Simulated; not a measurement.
Turn this script for the DFT code, driven from Python into the input file that the command-line program reads.

`pdos_sic.py`
```python
"""Which atoms and shells make the states of SiC."""

import dft as az
import numpy as np

lattice = az.Lattice.of(
    (3.076, 0.0, 0.0),
    (-1.538, 2.663894, 0.0),
    (0.0, 0.0, 5.048),
)
sites = [
    ("Si", (1 / 3, 2 / 3, 0.0)),
    ("Si", (2 / 3, 1 / 3, 0.5)),
    ("C", (1 / 3, 2 / 3, 0.385)),
    ("C", (2 / 3, 1 / 3, 0.885)),
]
cell = az.Crystal(lattice=lattice)
for symbol, position in sites:
    cell = cell.atom(symbol, position)

job = (
    cell.calculation()
    .occupations(az.OccupationsMethod.FIXED)
    .basis(420, density_ratio=6)
    .kpoints(9, 9, 5)
    .scf(max_iterations=80, extra_bands=4)
    .functional("PBEsol", dispersion="d3bjatm")
    .accuracy("medium")
    .density_of_states(projected=True, energy_step=0.1)
)
planned = job.session().plan(threads=1)
facts = planned.describe()
print("plan:", facts["n_bands"], "bands,", len(facts["kpoints_frac"]), "k-points, plane waves", facts["n_pw_range"], "grid", facts["fft_dense"])
outcome = planned.execute()
data = outcome.report

dos = outcome.density_of_states()
energy = np.asarray(dos.energies_ev) - dos.fermi_ev
curves = {}
for site in outcome.projected_density_of_states().sites:
    for shell in site.shells:
        weight = sum(np.sum(curve.g_bin_mean_per_ev, axis=0) for curve in shell.curves)
        name = f"{site.species} {shell.label}"
        curves[name] = curves.get(name, 0) + weight

step = energy[1] - energy[0]
windows = [(-6, -3), (-3, 0), (0, 6)]
print("states by shell in windows of E - E_F (eV):", windows)
for name, g in curves.items():
    print(f"{name:8s}", " ".join(f"{step * g[(energy >= a) & (energy < b)].sum():8.3f}" for a, b in windows))
filled = (energy < 0) & (energy > -6)
for name, g in curves.items():
    if g[filled].sum() * step > 0.5:
        print(f"centre of {name}: {np.average(energy[filled], weights=g[filled]):.2f} eV")
```

Output of `python pdos_sic.py`:
```text
plan: 12 bands, 36 k-points, plane waves [785, 817] grid [27, 27, 45]
states by shell in windows of E - E_F (eV): [(-6, -3), (-3, 0), (0, 6)]
Si 3S       0.279    0.078    0.455
Si 3P       1.287    1.028    1.793
C 2S        0.237    0.064    0.531
C 2P        2.583    3.351    0.630
centre of Si 3P: -3.33 eV
centre of C 2P: -2.93 eV
```

`input.yaml`:
```yaml
crystal:
  lattice:
    - [3.076, 0.0, 0.0]
    - [-1.538, 2.663894, 0.0]
    - [0.0, 0.0, 5.048]
  atoms:
    - { symbol: Si, position: [0.3333333333333333, 0.6666666666666666, 0.0] }
    - { symbol: Si, position: [0.6666666666666666, 0.3333333333333333, 0.5] }
    - { symbol: C, position: [0.3333333333333333, 0.6666666666666666, 0.385] }
    - { symbol: C, position: [0.6666666666666666, 0.3333333333333333, 0.885] }
accuracy: medium
basis:
  ecutwfc: 420.0
  ecutrho_ratio: 6
kpoints:
  mp_grid:
    grid: [9, 9, 5]
hamiltonian:
  xc: pbesol
  dispersion: d3bjatm
scf:
  max_iter: 80
  n_extra_bands: 4
  occupations:
    method: fixed
output:
  dos:
    de: 0.1
    projected: true
```

Reading the output:
- These settings explore the input space; cutoff and mesh may be short of convergence.
- Along an axis with an odd division the mesh misses the point at one half; a gap read on a finite mesh is an upper bound on this functional's gap.
- Semilocal gaps usually lie well under measured ones.
- The Fermi level of a run with fixed occupations marks the highest occupied state on its mesh, not mid-gap.
- The crystal has a gap of about 2.17 eV on the mesh; bins of finite width blur the band edges.
- The starting cell is as deposited in a crystallographic database; the results hold for this polymorph, which needn't be the stable one.
- Curves are summed over the cell's atoms. Only shells that the potentials hold have channels, so projections don't add up to the total, least of all where a shell is missing (p of most metals); heights and places of peaks move with the mesh.
- The computed bands are complete only to about 5.7 eV above the Fermi level; beyond that the density of states is undercounted.
- A band centre counts only the states inside the window taken.
- Run time: 2.6 s on 1 thread of AMD EPYC 7R32 (Zen 2), with other jobs on the host, peak memory 0.39 GiB.

(Lines on the test bed's own set-up are left out of the output.)
